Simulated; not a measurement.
# Tl3Ge2H: one candidate of a structure search

Aim: relax a trial structure of Tl3Ge2H and see where it ends.

Computed with an electronic-structure code (DFT PBE, scalar-relativistic, plane waves, PAW, unless a step's input says otherwise).

## (1) The structure to begin with

Symmetry: P6/mmm, No. 191, hexagonal system. The conventional cell has a = 5.899 Å, b = 5.899 Å, c = 4.874 Å, α = 90.00°, β = 90.00°, γ = 120.00°. Tl (site symmetry mmm) has 4 Tl at 2.95 Å and 4 Ge at 2.97 Å and 4 H at 3.83 Å as nearest neighbours. Ge (site symmetry -6m2) is surrounded by 6 Tl at 2.97 Å and 3 H at 3.41 Å and 3 Ge at 3.41 Å. H (site symmetry 6/mmm) has 6 Ge at 3.41 Å and 12 Tl at 3.83 Å as nearest neighbours.

Structure file:

```xyz
6
Lattice="5.8989 0.0000 0.0000 -2.9495 5.1086 0.0000 0.0000 0.0000 4.8739" Properties=species:S:1:pos:R:3 pbc="T T T"
Tl    1.4747    2.5543    2.4370
Tl    2.9495    0.0000    2.4370
Tl   -1.4747    2.5543    2.4370
Ge    2.9495    1.7029    0.0000
Ge    0.0000    3.4057    0.0000
H     0.0000    0.0000    0.0000
```

A structure generator made this guess: species swapped into a database cell of EuCu3Pd2 (P6/mmm, No. 191), with H on the Eu sites, Tl on the Cu sites and Ge on the Pd sites. Its size is a rough estimate.

## (2) A first look at the guess

Input file input.yaml:

```yaml
crystal:
  lattice:
    - [5.89892084, 0.0, 0.0]
    - [-2.94946042, 5.10861531, 0.0]
    - [0.0, 0.0, 4.87390525]
  atoms:
    - { symbol: Tl, position: [0.5, 0.5, 0.5] }
    - { symbol: Tl, position: [0.5, 0.0, 0.5] }
    - { symbol: Tl, position: [0.0, 0.5, 0.5] }
    - { symbol: Ge, position: [0.66666667, 0.33333333, 0.0] }
    - { symbol: Ge, position: [0.33333333, 0.66666667, 0.0] }
    - { symbol: H, position: [0.0, 0.0, 0.0] }
basis:
  ecutwfc: 420
kpoints:
  mp_grid: { grid: [3, 3, 4] }
hamiltonian:
  xc: pbe
scf:
  occupations: { method: gaussian, width: 0.1 }
  lower_state_search: "off"
output:
  forces: true
  stress: true
  eigenvalues: true
```

Launch:

```sh
$ dft run input.yaml --threads 1 --pin off --max-ram 2560MiB --backend cpu --events-out ev --progress --plain --runs-dir out
```

What it wrote, cut to the lines that bear on the results:

```text
[...]
SCF converged after 8 iterations
Free energy (F): -42933.115517 eV
[...]
E sigma→0 (E₀):  -42933.102441 eV
Entropy (-TS):   -0.026151 eV (-4.358 meV/atom)
Fermi energy:    8.052466 eV
[...]
--- Forces (eV/Å), atoms counted from 1 ---
  atom   1  Tl     0.00000000    -0.00000000     0.00000000
  atom   2  Tl    -0.00000000     0.00000000     0.00000000
  atom   3  Tl     0.00000000     0.00000000     0.00000000
  atom   4  Ge     0.00000000     0.00000000     0.00000000
  atom   5  Ge     0.00000000    -0.00000000     0.00000000
  atom   6  H      0.00000000     0.00000000     0.00000000
[...]
--- Stress (GPa, compression-positive) ---
        7.597983       0.000000       0.000000
        0.000000       7.597983      -0.000000
        0.000000      -0.000000       5.529170
  P = ⅓ Tr σ = 6.9084 GPa (69.084 kbar)
--- Band table (eV; the first three rows and the last of 9) ---
[...]
```

It took 4.1 s on 1 thread of Arm Neoverse V1, shared host; peak memory 0.39 GiB.

The probe gives pressure 6.9 GPa, largest force 0.00 eV/Å, gap on this mesh none (metal). A guess like this is first relaxed loosely on the coarse mesh.

[end of part 1 of 4]
